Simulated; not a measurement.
# C5H11ClO3: one molecule under many settings, part 2 of 2

Gaussian basis; the settings change from run to run. The steps go on from the part before.

## 7. BHLYP/def2-mTZVPP

Set apart from the defaults: density fitting with cc-pVTZ-jkfit, high accuracy, the search for lower states set to off.

in.yaml reads:

```yaml
crystal:
  periodic: [false, false, false]
  atoms:
    - {symbol: C, position_ang: [-0.835958, 1.922106, 0.233345]}
    - {symbol: O, position_ang: [-0.473024, 0.619103, 0.634007]}
    - {symbol: C, position_ang: [0.365860, -0.070218, -0.230522]}
    - {symbol: C, position_ang: [1.647648, 0.680398, -0.600136]}
    - {symbol: Cl, position_ang: [2.546984, 1.226112, 0.825818]}
    - {symbol: O, position_ang: [-0.222701, -0.288033, -1.471876]}
    - {symbol: C, position_ang: [-1.373699, -1.111027, -1.452234]}
    - {symbol: O, position_ang: [0.664287, -1.292924, 0.348109]}
    - {symbol: C, position_ang: [0.484269, -1.465310, 1.742377]}
    - {symbol: H, position_ang: [-1.183718, 1.938758, -0.803598]}
    - {symbol: H, position_ang: [-1.649517, 2.230002, 0.888950]}
    - {symbol: H, position_ang: [-0.003104, 2.622134, 0.354479]}
    - {symbol: H, position_ang: [2.282978, -0.001212, -1.159637]}
    - {symbol: H, position_ang: [1.422727, 1.551900, -1.211054]}
    - {symbol: H, position_ang: [-1.122622, -2.129404, -1.148797]}
    - {symbol: H, position_ang: [-1.758609, -1.117157, -2.470956]}
    - {symbol: H, position_ang: [-2.137431, -0.711520, -0.778627]}
    - {symbol: H, position_ang: [0.897716, -2.448989, 1.964038]}
    - {symbol: H, position_ang: [1.020186, -0.709498, 2.318245]}
    - {symbol: H, position_ang: [-0.572269, -1.445190, 2.018078]}
basis:
  gaussian: {orbitals: def2-mTZVPP, fitting: {mean_field: cc-pVTZ-jkfit}}
hamiltonian: {xc: {name: BHLYP}}
accuracy: high
scf: {lower_state_search: off}
output: {forces: true}
```

Run with:

```sh
$ dft run in.yaml --threads 4 --pin off --events-out ev --progress --plain --max-ram 41984MiB --backend cpu
```

Standard output, shortened:

```text
Functional definition: BHLYP
  name "BHLYP"
  cite "Becke, J. Chem. Phys. 98, 1372 (1993) doi:10.1063/1.464304"
  cite "Becke, Phys. Rev. A 38, 3098 (1988) doi:10.1103/PhysRevA.38.3098"
  cite "Lee, Yang & Parr, Phys. Rev. B 37, 785 (1988) doi:10.1103/PhysRevB.37.785"
[...]
1083 factors; integrals over basis functions are off by at most 1.9e-1 eV
[...]
mean field -24025.28444684 eV, -882.9129184985 hartree, gradient 3.5e-8 eV, S^2 0.000000; 0 other end points of the search recorded, 0 dependent functions left out
[...]
reference -24025.28448248 eV, -882.9129198083 hartree; 41, 41 occupied and 208, 208 virtual orbitals, 1083 factors
Total energy: -24025.28448248 eV, -882.9129198083 hartree
Atom 0 at    -0.835958     1.922106     0.233345 Å, force    -0.137854     0.288206    -0.020517 eV/Å
[...]
Atom 12 at     2.282978    -0.001212    -1.159637 Å, force    -0.182805     0.195233     0.159591 eV/Å
Atom 13 at     1.422727     1.551900    -1.211054 Å, force     0.072420    -0.260586     0.178659 eV/Å
Atom 14 at    -1.122622    -2.129404    -1.148797 Å, force    -0.051242     0.292972    -0.091272 eV/Å
Atom 15 at    -1.758609    -1.117157    -2.470956 Å, force     0.098569     0.001698     0.254054 eV/Å
Atom 16 at    -2.137431    -0.711520    -0.778627 Å, force     0.222888    -0.089303    -0.192267 eV/Å
Atom 17 at     0.897716    -2.448989     1.964038 Å, force    -0.106027     0.252935    -0.060569 eV/Å
Atom 18 at     1.020186    -0.709498     2.318245 Å, force    -0.147898    -0.218064    -0.182759 eV/Å
Atom 19 at    -0.572269    -1.445190     2.018078 Å, force     0.297268    -0.009905    -0.104567 eV/Å
Dipole moment:    -0.411587     0.072757    -0.076031 e Å
Checks for a lower state left out: stability, starts, cluster_reference, orbital_swaps, neighbouring_geometries, increment
```

Wall time 6 s (4 threads of AMD EPYC 7R13, shared host).

Largest force 0.562 eV/Å, dipole 2.04 D.

## 8. r2SCANh/aug-pcseg-2

Options: atoms shaken by 0.15 Å, D3(BJ) dispersion, the search for lower states set to off.

in.yaml reads:

```yaml
crystal:
  periodic: [false, false, false]
  atoms:
    - {symbol: C, position_ang: [-0.607676, 2.002390, -0.007387]}
    - {symbol: O, position_ang: [-0.820242, 0.492288, 0.368865]}
    - {symbol: C, position_ang: [0.175180, 0.142363, -0.082005]}
    - {symbol: C, position_ang: [1.808248, 0.915580, -0.552635]}
    - {symbol: Cl, position_ang: [2.457883, 1.182514, 0.697609]}
    - {symbol: O, position_ang: [-0.032468, -0.408770, -1.373371]}
    - {symbol: C, position_ang: [-1.385957, -1.196080, -1.526405]}
    - {symbol: O, position_ang: [0.929311, -1.292091, 0.614027]}
    - {symbol: C, position_ang: [0.461431, -1.509967, 1.662397]}
    - {symbol: H, position_ang: [-1.062660, 2.149003, -0.709960]}
    - {symbol: H, position_ang: [-1.731249, 2.499115, 1.034597]}
    - {symbol: H, position_ang: [-0.021338, 2.564584, 0.704106]}
    - {symbol: H, position_ang: [2.617847, -0.106158, -1.224166]}
    - {symbol: H, position_ang: [1.470518, 1.731565, -1.194213]}
    - {symbol: H, position_ang: [-1.097689, -1.852547, -0.901069]}
    - {symbol: H, position_ang: [-1.626487, -1.195779, -2.164777]}
    - {symbol: H, position_ang: [-2.032128, -0.856212, -0.524123]}
    - {symbol: H, position_ang: [1.044414, -2.544660, 1.895816]}
    - {symbol: H, position_ang: [1.106043, -0.758343, 2.409066]}
    - {symbol: H, position_ang: [-0.443981, -1.395487, 2.080507]}
basis:
  gaussian: {orbitals: aug-pcseg-2}
hamiltonian: {xc: {name: r2SCANh}, dispersion: d3bj}
scf: {lower_state_search: off}
```

Run with:

```sh
$ dft run in.yaml --threads 4 --pin off --events-out ev --progress --plain --max-ram 41984MiB --backend cuda --devices 0, --max-vram 37GiB
```

Standard output, shortened:

```text
Warning: the engine holds no damping parameters fitted to this dispersion correction and functional, so the run takes those fitted to r2scanh beside the three-body term, which d3bj leaves out (hamiltonian.dispersion, under Limitations)
Functional definition: r2SCANh
  name "r2SCANh"
  cite "Bursch, Neugebauer, Ehlert & Grimme, J. Chem. Phys. 156, 134105 (2022) doi:10.1063/5.0086040"
  cite "Furness, Kaplan, Ning, Perdew & Sun, J. Phys. Chem. Lett. 11, 8208 (2020) doi:10.1021/acs.jpclett.0c02405"
  cite "Furness, Kaplan, Ning, Perdew & Sun, J. Phys. Chem. Lett. 11, 9248 (2020) doi:10.1021/acs.jpclett.0c03077"
  parent r2scan
[...]
2599 factors; their error is unknown
[...]
mean field -24001.27085064 eV, -882.0304351155 hartree, gradient 7.3e-6 eV, S^2 0.000000; 0 other end points of the search recorded, 0 dependent functions left out
reference -24001.27088108 eV, -882.0304362339 hartree; 41, 41 occupied and 630, 630 virtual orbitals, 2599 factors
Total energy: -24001.44987817 eV, -882.0370142556 hartree
Checks for a lower state left out: stability, starts, cluster_reference, orbital_swaps, neighbouring_geometries, increment
```

Wall time 5.5 s (1 × H100 (card shared with other runs) with 4 threads of AMD EPYC 7R13, shared host); peak host memory 1.2 GiB.

## 9. PBEsol/6-31G

in.yaml reads:

```yaml
crystal:
  periodic: [false, false, false]
  atoms:
    - {symbol: C, position_ang: [-0.835958, 1.922106, 0.233345]}
    - {symbol: O, position_ang: [-0.473024, 0.619103, 0.634007]}
    - {symbol: C, position_ang: [0.365860, -0.070218, -0.230522]}
    - {symbol: C, position_ang: [1.647648, 0.680398, -0.600136]}
    - {symbol: Cl, position_ang: [2.546984, 1.226112, 0.825818]}
    - {symbol: O, position_ang: [-0.222701, -0.288033, -1.471876]}
    - {symbol: C, position_ang: [-1.373699, -1.111027, -1.452234]}
    - {symbol: O, position_ang: [0.664287, -1.292924, 0.348109]}
    - {symbol: C, position_ang: [0.484269, -1.465310, 1.742377]}
    - {symbol: H, position_ang: [-1.183718, 1.938758, -0.803598]}
    - {symbol: H, position_ang: [-1.649517, 2.230002, 0.888950]}
    - {symbol: H, position_ang: [-0.003104, 2.622134, 0.354479]}
    - {symbol: H, position_ang: [2.282978, -0.001212, -1.159637]}
    - {symbol: H, position_ang: [1.422727, 1.551900, -1.211054]}
    - {symbol: H, position_ang: [-1.122622, -2.129404, -1.148797]}
    - {symbol: H, position_ang: [-1.758609, -1.117157, -2.470956]}
    - {symbol: H, position_ang: [-2.137431, -0.711520, -0.778627]}
    - {symbol: H, position_ang: [0.897716, -2.448989, 1.964038]}
    - {symbol: H, position_ang: [1.020186, -0.709498, 2.318245]}
    - {symbol: H, position_ang: [-0.572269, -1.445190, 2.018078]}
basis:
  gaussian: {orbitals: 6-31G}
hamiltonian: {xc: {name: PBEsol}}
```

Run with:

```sh
$ dft run in.yaml --threads 4 --pin off --events-out ev --progress --plain --max-ram 41984MiB --backend cpu
```

Standard output:

```text
Functional definition: PBEsol
  name "PBEsol"
  cite "Perdew et al., Phys. Rev. Lett. 100, 136406 (2008) doi:10.1103/PhysRevLett.100.136406"
  cite "Perdew, Burke & Ernzerhof, Phys. Rev. Lett. 77, 3865 (1996) doi:10.1103/PhysRevLett.77.3865"
  parent pbesol
  exchange = pbesol_x
  correlation = pbesol_c
1352 factors; integrals over basis functions are off by at most 1.8e-4 eV
mean field evaluation 1: about -23930.9023 eV, gradient 7.0e1 eV
mean field evaluation 2: about -23919.1727 eV, gradient 1.0e2 eV
mean field evaluation 4: about -23941.7726 eV, gradient 4.8e0 eV
mean field evaluation 8: about -23941.7695 eV, gradient 1.5e-1 eV
mean field evaluation 16: about -23941.7696 eV, gradient 1.9e-5 eV
mean field -23941.76956852 eV, -879.8438033290 hartree, gradient 2.5e-5 eV, S^2 0.000000; 0 other end points of the search recorded, 0 dependent functions left out
reference -23941.76959746 eV, -879.8438043925 hartree; 41, 41 occupied and 66, 66 virtual orbitals, 1352 factors
Total energy: -23941.76959746 eV, -879.8438043925 hartree
```

Run time: 1.4 s. Hardware: 4 threads of AMD EPYC 7R13, shared host.

## 10. wB97/def2-TZVPP

Options: multiplicity 3, high accuracy.

Changes to in.yaml since step 9:

```diff
@@ -24,3 +24,6 @@
 basis:
-  gaussian: {orbitals: 6-31G}
-hamiltonian: {xc: {name: PBEsol}}
+  gaussian: {orbitals: def2-TZVPP}
+magnetization: {spin_polarized: true, initial_magnetization: 2}
+hamiltonian: {xc: {name: wB97}}
+accuracy: high
+output: {forces: true}
```

Run with:

```sh
$ dft run in.yaml --threads 4 --pin off --events-out ev --progress --plain --max-ram 41984MiB --backend cuda --devices 0, --max-vram 37GiB
```

Standard output, shortened:

```text
Functional definition: wB97
  name "wB97"
  cite "Chai & Head-Gordon, J. Chem. Phys. 128, 084106 (2008) doi:10.1063/1.2834918"
  cite "Becke, J. Chem. Phys. 107, 8554 (1997) doi:10.1063/1.475007"
[...]
  # The coefficients of nought are those of the uniform gas.
[...]
      + integral(e_c_pw_opposite_spin*poly(b97_u_opposite, 1, cos1, cos2, cos3, cos4))
8165 factors; integrals over basis functions are off by at most 2.1e-7 eV
1146 factors; integrals over basis functions are off by at most 2.5e-9 eV
[...]
mean field -24023.59418550 eV, -882.8508025401 hartree, gradient 2.6e-8 eV, S^2 2.007138; 2 other end points of the search recorded, 0 dependent functions left out
[...]
reference -24023.59418425 eV, -882.8508024941 hartree; 42, 40 occupied and 402, 404 virtual orbitals, 8165 factors
Total energy: -24023.59418425 eV, -882.8508024941 hartree
[...]
Atom 10 at    -1.649517     2.230002     0.888950 Å, force    -0.000109     0.031870     0.011374 eV/Å
Atom 11 at    -0.003104     2.622134     0.354479 Å, force     0.023729     0.060824    -0.023722 eV/Å
Atom 12 at     2.282978    -0.001212    -1.159637 Å, force     0.307475    -0.121858    -0.232938 eV/Å
Atom 13 at     1.422727     1.551900    -1.211054 Å, force     0.193413     0.109110    -0.352669 eV/Å
Atom 14 at    -1.122622    -2.129404    -1.148797 Å, force     0.000796    -0.025678     0.010873 eV/Å
Atom 15 at    -1.758609    -1.117157    -2.470956 Å, force    -0.045451    -0.029588    -0.007012 eV/Å
Atom 16 at    -2.137431    -0.711520    -0.778627 Å, force    -0.047598     0.004675     0.024989 eV/Å
Atom 17 at     0.897716    -2.448989     1.964038 Å, force    -0.001487    -0.005268     0.032869 eV/Å
Atom 18 at     1.020186    -0.709498     2.318245 Å, force     0.013158     0.035277     0.060975 eV/Å
Atom 19 at    -0.572269    -1.445190     2.018078 Å, force    -0.004138     0.013167     0.014460 eV/Å
Dipole moment:    -0.205937     0.163442     0.084536 e Å
```

Wall time 42 s (1 × H100 (card shared with other runs) with 4 threads of AMD EPYC 7R13, shared host); peak host memory 2.5 GiB.

Largest force 8.115 eV/Å, dipole 1.33 D, ⟨S²⟩ 2.007.

## 11. The runs in one table

| level | charge | multiplicity | geometry | functions | energy (eV) | time |
| --- | --- | --- | --- | --- | --- | --- |
| wB97X-V/6-31++G** | 0 | 1 | relaxed, point charge | 241 | -24022.731 | 12 s |
| RPA/def2-TZVP | 0 | 1 | relaxed | 351 | -24010.521 | 2.9 s |
| B2PLYP/cc-pVDZ | 0 | 1 | relaxed | 185 | -24012.562 | 8.5 s |
| PBEsol/cc-pVDZ | 0 | 1 | shaken | 185 | -23940.790 | 3.6 s |
| wB97M-V/x2c-TZVPPall | 0 | 1 | relaxed | 444 | -24072.146 | 6 s |
| BHLYP/def2-mTZVPP | 0 | 1 | relaxed | 249 | -24025.284 | 6 s |
| r2SCANh/aug-pcseg-2 | 0 | 1 | shaken | 671 | -24001.450 | 5.5 s |
| PBEsol/6-31G | 0 | 1 | relaxed | 107 | -23941.770 | 1.4 s |
| wB97/def2-TZVPP | 0 | 3 | relaxed | 444 | -24023.594 | 42 s |

## 12. Results

This closing draws on all 2 parts.

```
                                         quantity                  value
                                             runs                      9
                                         quickest    PBEsol/6-31G, 1.4 s
                                          slowest  wB97/def2-TZVPP, 42 s
spread of total energies, same state and geometry               130.4 eV
                  dipole, same state and geometry         1.82 to 2.04 D
```

**Reading.** wB97/def2-TZVPP took 30 times as long as PBEsol/6-31G. The jobs differ in tasks and options as well as level. Total energies at one charge and spin differ by 130 eV between levels, so only differences within one level mean anything. Some of these runs are scalar-relativistic and others not, which shifts the totals of all-electron atoms past neon by eV; core potentials, where a basis has them, take the core out of the total altogether. At the PBE0-D4/def2-TZVP geometry and in the same state, runs without warnings or point charges leave forces up to 0.61 eV/Å (B2PLYP/cc-pVDZ), against 13.8 eV/Å where the atoms were moved. At that geometry and state the dipole changes by 12 % between the lowest and highest value.
